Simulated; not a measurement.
# C4H7ClO3Ti: single points with varied inputs, part 2 of 2

Gaussian basis; the settings change from run to run. The steps go on from the part before.

### 7 wPBEh/cc-pVTZ-DK

Set apart from the defaults: the search for lower states set to light.

File in.yaml:

```yaml
crystal:
  periodic: [false, false, false]
  atoms:
    - {symbol: C, position_ang: [1.183199, -1.395841, -1.389475]}
    - {symbol: Ti, position_ang: [1.073307, 0.308219, -0.216533]}
    - {symbol: O, position_ang: [2.302659, 0.237667, 1.072373]}
    - {symbol: Cl, position_ang: [2.110656, 1.582799, -1.747559]}
    - {symbol: O, position_ang: [-0.458454, 1.571268, -0.209566]}
    - {symbol: C, position_ang: [-1.648776, 1.530982, 0.225330]}
    - {symbol: C, position_ang: [-2.216133, 0.469521, 0.904715]}
    - {symbol: C, position_ang: [-1.446778, -0.653965, 1.199683]}
    - {symbol: O, position_ang: [-0.251695, -0.819961, 0.850141]}
    - {symbol: H, position_ang: [2.127694, -1.407300, -1.934444]}
    - {symbol: H, position_ang: [1.075218, -2.289442, -0.774659]}
    - {symbol: H, position_ang: [0.353855, -1.332332, -2.103532]}
    - {symbol: H, position_ang: [3.155720, 0.677023, 1.087769]}
    - {symbol: H, position_ang: [-2.248070, 2.429258, 0.043785]}
    - {symbol: H, position_ang: [-3.239571, 0.530028, 1.245089]}
    - {symbol: H, position_ang: [-1.895833, -1.460623, 1.791280]}
basis:
  gaussian: {orbitals: cc-pVTZ-DK}
hamiltonian: {xc: {name: wPBEh}}
scf: {lower_state_search: light}
output: {forces: true}
```

Run with:

```console
$ dft run in.yaml --threads 4 --pin off --events-out ev --progress --plain --max-ram 66560MiB --backend cuda --devices 0, --max-vram 37GiB
```

What it wrote, shortened:

```text
Functional definition: wPBEh
  name "wPBEh"
  cite "Heyd, Scuseria & Ernzerhof, J. Chem. Phys. 118, 8207 (2003) doi:10.1063/1.1564060"
  cite "Krukau, Vydrov, Izmaylov & Scuseria, J. Chem. Phys. 125, 224106 (2006) doi:10.1063/1.2404663"
  cite "Heyd & Scuseria, J. Chem. Phys. 120, 7274 (2004) doi:10.1063/1.1668634"
  cite "Ernzerhof & Perdew, J. Chem. Phys. 109, 3313 (1998) doi:10.1063/1.476928"
  cite "Perdew, Burke & Ernzerhof, Phys. Rev. Lett. 77, 3865 (1996) doi:10.1103/PhysRevLett.77.3865"
  parent pbe
[...]
2499 factors; their error is unknown
160 factors; integrals over basis functions are off by at most 4.1e-7 eV
[...]
mean field -46194.93536585 eV, -1697.6325626433 hartree, gradient 3.7e-5 eV, S^2 0.000000; 0 other end points of the search recorded, 0 dependent functions left out
[...]
Atom 6 at    -2.216133     0.469521     0.904715 Å, force    -0.026373     0.001299     0.007222 eV/Å
Atom 7 at    -1.446778    -0.653965     1.199683 Å, force    -0.096736     0.003666     0.037851 eV/Å
Atom 8 at    -0.251695    -0.819961     0.850141 Å, force     0.101313     0.006517    -0.017909 eV/Å
Atom 9 at     2.127694    -1.407300    -1.934444 Å, force    -0.033331    -0.013483     0.012030 eV/Å
Atom 10 at     1.075218    -2.289442    -0.774659 Å, force     0.007258     0.018409    -0.034595 eV/Å
Atom 11 at     0.353855    -1.332332    -2.103532 Å, force     0.031179    -0.012292     0.017859 eV/Å
Atom 12 at     3.155720     0.677023     1.087769 Å, force    -0.061597    -0.026156    -0.013433 eV/Å
Atom 13 at    -2.248070     2.429258     0.043785 Å, force     0.019185    -0.032014     0.007279 eV/Å
Atom 14 at    -3.239571     0.530028     1.245089 Å, force     0.036622    -0.001983    -0.011642 eV/Å
Atom 15 at    -1.895833    -1.460623     1.791280 Å, force     0.012631     0.029155    -0.021121 eV/Å
Dipole moment:    -0.732264    -0.064475     0.481750 e Å
```

Run time: 7.5 s. Hardware: 1 × H100 (card shared with other runs) with 4 threads of AMD EPYC 7R13, shared host; peak host memory 1.1 GiB.

Largest force 0.105 eV/Å, dipole 4.22 D.

### 8 B2GP-PLYP/def2-mTZVPP

Options: coordinates scaled by 0.92.

File in.yaml:

```yaml
crystal:
  periodic: [false, false, false]
  atoms:
    - {symbol: C, position_ang: [1.088544, -1.284174, -1.278317]}
    - {symbol: Ti, position_ang: [0.987443, 0.283562, -0.199210]}
    - {symbol: O, position_ang: [2.118447, 0.218653, 0.986583]}
    - {symbol: Cl, position_ang: [1.941804, 1.456175, -1.607755]}
    - {symbol: O, position_ang: [-0.421777, 1.445567, -0.192801]}
    - {symbol: C, position_ang: [-1.516874, 1.408504, 0.207304]}
    - {symbol: C, position_ang: [-2.038842, 0.431960, 0.832338]}
    - {symbol: C, position_ang: [-1.331036, -0.601648, 1.103709]}
    - {symbol: O, position_ang: [-0.231560, -0.754364, 0.782130]}
    - {symbol: H, position_ang: [1.957479, -1.294716, -1.779688]}
    - {symbol: H, position_ang: [0.989200, -2.106287, -0.712687]}
    - {symbol: H, position_ang: [0.325547, -1.225746, -1.935249]}
    - {symbol: H, position_ang: [2.903262, 0.622861, 1.000748]}
    - {symbol: H, position_ang: [-2.068224, 2.234917, 0.040282]}
    - {symbol: H, position_ang: [-2.980405, 0.487626, 1.145482]}
    - {symbol: H, position_ang: [-1.744166, -1.343773, 1.647978]}
basis:
  gaussian: {orbitals: def2-mTZVPP}
hamiltonian: {xc: {name: B2GP-PLYP}}
```

Run with:

```console
$ dft run in.yaml --threads 4 --pin off --events-out ev --progress --plain --max-ram 66560MiB --backend cpu
```

What it wrote, shortened:

```text
Functional definition: B2GP-PLYP
  name "B2GP-PLYP"
  cite "Karton, Tarnopolsky, Lamère, Schatz & Martin, J. Phys. Chem. A 112, 12868 (2008) doi:10.1021/jp801805p"
  cite "Becke, Phys. Rev. A 38, 3098 (1988) doi:10.1103/PhysRevA.38.3098"
  cite "Lee, Yang & Parr, Phys. Rev. B 37, 785 (1988) doi:10.1103/PhysRevB.37.785"
[...]
2251 factors; integrals over basis functions are off by at most 1.4e-3 eV
[...]
mean field -46002.00868302 eV, -1690.5426378194 hartree, gradient 2.3e-6 eV, S^2 0.000000; 0 other end points of the search recorded, 0 dependent functions left out
17 core orbitals not correlated: weight in the atoms' cores, before any rotation towards them, 1.000 or more for the frozen orbitals, at most 0.000 for the correlated occupied ones
reference -46002.00883078 eV, -1690.5426432497 hartree; 30, 30 occupied and 196, 196 virtual orbitals, 2251 factors
second order -52.98180185 eV of doubles, -0.00000000 eV of singles
Total energy: -46021.08227945 eV, -1691.2435795598 hartree
```

It took 12 s on 4 threads of AMD EPYC 7R13, shared host.

### 9 B3LYP/pcseg-2

Options: atoms shaken by 0.15 Å, high accuracy.

File in.yaml:

```yaml
crystal:
  periodic: [false, false, false]
  atoms:
    - {symbol: C, position_ang: [1.343773, -1.202843, -1.293306]}
    - {symbol: Ti, position_ang: [1.215426, 0.181190, -0.272312]}
    - {symbol: O, position_ang: [2.345532, 0.419001, 1.065823]}
    - {symbol: Cl, position_ang: [2.317334, 1.597856, -1.473702]}
    - {symbol: O, position_ang: [-0.495658, 1.547054, -0.030702]}
    - {symbol: C, position_ang: [-1.428659, 1.640402, 0.263208]}
    - {symbol: C, position_ang: [-1.996028, 0.432155, 1.059317]}
    - {symbol: C, position_ang: [-1.412764, -0.760281, 1.044686]}
    - {symbol: O, position_ang: [0.014810, -0.897450, 1.160073]}
    - {symbol: H, position_ang: [2.146393, -1.676417, -2.033766]}
    - {symbol: H, position_ang: [1.164568, -2.116467, -0.617432]}
    - {symbol: H, position_ang: [0.161317, -1.199407, -2.180471]}
    - {symbol: H, position_ang: [3.189462, 0.819265, 0.916330]}
    - {symbol: H, position_ang: [-2.351528, 2.394586, -0.045503]}
    - {symbol: H, position_ang: [-3.187986, 0.523433, 1.349517]}
    - {symbol: H, position_ang: [-1.814385, -1.500928, 1.898057]}
basis:
  gaussian: {orbitals: pcseg-2}
hamiltonian: {xc: {name: B3LYP}}
accuracy: high
```

Run with:

```console
$ dft run in.yaml --threads 4 --pin off --events-out ev --progress --plain --max-ram 66560MiB --backend cuda --devices 0, --max-vram 37GiB
```

What it wrote, shortened:

```text
Functional definition: B3LYP
  name "B3LYP"
  cite "Stephens, Devlin, Chabalowski & Frisch, J. Phys. Chem. 98, 11623 (1994) doi:10.1021/j100096a001"
  cite "Becke, Phys. Rev. A 38, 3098 (1988) doi:10.1103/PhysRevA.38.3098"
  cite "Lee, Yang & Parr, Phys. Rev. B 37, 785 (1988) doi:10.1103/PhysRevB.37.785"
  cite "Vosko, Wilk & Nusair, Can. J. Phys. 58, 1200 (1980) doi:10.1139/p80-159"
[...]
7531 factors; integrals over basis functions are off by at most 1.1e-7 eV
[...]
mean field -46042.39108784 eV, -1692.0266638246 hartree, gradient 2.1e-8 eV, S^2 0.000000; 0 other end points of the search recorded, 0 dependent functions left out
reference -46042.39114525 eV, -1692.0266659343 hartree; 47, 47 occupied and 351, 351 virtual orbitals, 7531 factors
Total energy: -46042.39114525 eV, -1692.0266659343 hartree
```

It took 14 s on 1 × H100 (card shared with other runs) with 4 threads of AMD EPYC 7R13, shared host; peak host memory 1.8 GiB.

### 10 SPW92/def2-mTZVP

Options: coordinates scaled by 0.96.

File in.yaml:

```yaml
crystal:
  periodic: [false, false, false]
  atoms:
    - {symbol: C, position_ang: [1.135871, -1.340008, -1.333896]}
    - {symbol: Ti, position_ang: [1.030375, 0.295890, -0.207871]}
    - {symbol: O, position_ang: [2.210553, 0.228160, 1.029478]}
    - {symbol: Cl, position_ang: [2.026230, 1.519487, -1.677657]}
    - {symbol: O, position_ang: [-0.440116, 1.508418, -0.201184]}
    - {symbol: C, position_ang: [-1.582825, 1.469743, 0.216317]}
    - {symbol: C, position_ang: [-2.127487, 0.450741, 0.868526]}
    - {symbol: C, position_ang: [-1.388907, -0.627807, 1.151696]}
    - {symbol: O, position_ang: [-0.241628, -0.787163, 0.816136]}
    - {symbol: H, position_ang: [2.042587, -1.351008, -1.857066]}
    - {symbol: H, position_ang: [1.032209, -2.197864, -0.743673]}
    - {symbol: H, position_ang: [0.339701, -1.279039, -2.019390]}
    - {symbol: H, position_ang: [3.029491, 0.649942, 1.044258]}
    - {symbol: H, position_ang: [-2.158147, 2.332087, 0.042033]}
    - {symbol: H, position_ang: [-3.109988, 0.508827, 1.195286]}
    - {symbol: H, position_ang: [-1.820000, -1.402198, 1.719629]}
basis:
  gaussian: {orbitals: def2-mTZVP}
hamiltonian: {xc: {name: SPW92}}
output: {forces: true}
```

Run with:

```console
$ dft run in.yaml --threads 4 --pin off --events-out ev --progress --plain --max-ram 66560MiB --backend cpu
```

What it wrote, shortened:

```text
Functional definition: SPW92
  name "SPW92"
  cite "Dirac, Proc. Camb. Phil. Soc. 26, 376 (1930) doi:10.1017/S0305004100016108"
  cite "Slater, Phys. Rev. 81, 385 (1951) doi:10.1103/PhysRev.81.385"
  cite "Perdew & Wang, Phys. Rev. B 45, 13244 (1992) doi:10.1103/PhysRevB.45.13244"
[...]
2071 factors; their error is unknown
[...]
mean field -45870.43939714 eV, -1685.7075557444 hartree, gradient 2.4e-5 eV, S^2 0.000000; 0 other end points of the search recorded, 0 dependent functions left out
[...]
reference -45870.43945027 eV, -1685.7075576970 hartree; 47, 47 occupied and 177, 177 virtual orbitals, 2071 factors
Total energy: -45870.43945027 eV, -1685.7075576970 hartree
Atom 0 at     1.135871    -1.340008    -1.333896 Å, force    -0.011746     0.439615     0.478286 eV/Å
Atom 1 at     1.030375     0.295890    -0.207871 Å, force    -0.854953     0.144225    -0.720186 eV/Å
[...]
Atom 6 at    -2.127487     0.450741     0.868526 Å, force    -0.977885    -0.174889     0.243721 eV/Å
Atom 7 at    -1.388907    -0.627807     1.151696 Å, force    -2.096440    -0.401748     0.913780 eV/Å
Atom 8 at    -0.241628    -0.787163     0.816136 Å, force     4.011274    -1.054262    -0.964568 eV/Å
Atom 9 at     2.042587    -1.351008    -1.857066 Å, force     1.717156    -0.034561    -0.992024 eV/Å
Atom 10 at     1.032209    -2.197864    -0.743673 Å, force    -0.200520    -1.660433     1.080520 eV/Å
Atom 11 at     0.339701    -1.279039    -2.019390 Å, force    -1.463680     0.102534    -1.263859 eV/Å
Atom 12 at     3.029491     0.649942     1.044258 Å, force     2.904388     1.462282     0.167302 eV/Å
Atom 13 at    -2.158147     2.332087     0.042033 Å, force    -1.227113     1.784514    -0.333208 eV/Å
Atom 14 at    -3.109988     0.508827     1.195286 Å, force    -2.053624     0.119708     0.686850 eV/Å
Atom 15 at    -1.820000    -1.402198     1.719629 Å, force    -0.924429    -1.567820     1.202949 eV/Å
Dipole moment:    -0.610094    -0.010481     0.458743 e Å
```

Wall time 3.1 s (4 threads of AMD EPYC 7R13, shared host).

Largest force 4.258 eV/Å, dipole 3.67 D.

### 11 All runs side by side

| level | charge | multiplicity | geometry | functions | energy (eV) | time |
| --- | --- | --- | --- | --- | --- | --- |
| RPBE/def2-TZVPP | 0 | 1 | relaxed | 421 | -46048.119 | 5.5 s |
| B3LYP/cc-pVDZ | -1 | 2 | scaled | 194 | -46047.195 | 53 s |
| HSE06/def2-TZVPD | 0 | 1 | shaken | 425 | -46025.922 | 18 s |
| MP2/pcseg-2 | 0 | 1 | shaken | 398 | -45978.061 | 8 s |
| CAM-B3LYP/def2-SVPD | 1 | 2 | shaken | 266 | -46015.930 | 42 s |
| wPBEh/cc-pVTZ-DK | 0 | 1 | relaxed | 410 | -46194.935 | 7.5 s |
| B2GP-PLYP/def2-mTZVPP | 0 | 1 | scaled | 243 | -46021.082 | 12 s |
| B3LYP/pcseg-2 | 0 | 1 | shaken | 398 | -46042.391 | 14 s |
| SPW92/def2-mTZVP | 0 | 1 | scaled | 224 | -45870.439 | 3.1 s |

### 12 What came out

This closing draws on all 2 parts.

| quantity | value |
| --- | --- |
| runs | 9 |
| quickest | SPW92/def2-mTZVP, 3.1 s |
| slowest | B3LYP/cc-pVDZ, 53 s |
| spread of total energies, same state and geometry | 146.8 eV |
| dipole, same state and geometry | 3.83 to 4.22 D |

B3LYP/cc-pVDZ took 17 times as long as SPW92/def2-mTZVP. The jobs differ in tasks and options as well as level. Total energies at one charge and spin differ by 147 eV between levels, so only differences within one level mean anything. Some of these runs are scalar-relativistic and others not, which shifts the totals of all-electron atoms past neon by several eV an atom and more; core potentials, where a basis has them, take the core out of the total altogether. At the PBE0-D4/def2-TZVP geometry and in the same state, the sound runs without point charges leave forces up to 1.04 eV/Å (RPBE/def2-TZVPP), against 17.0 eV/Å where the atoms were moved.
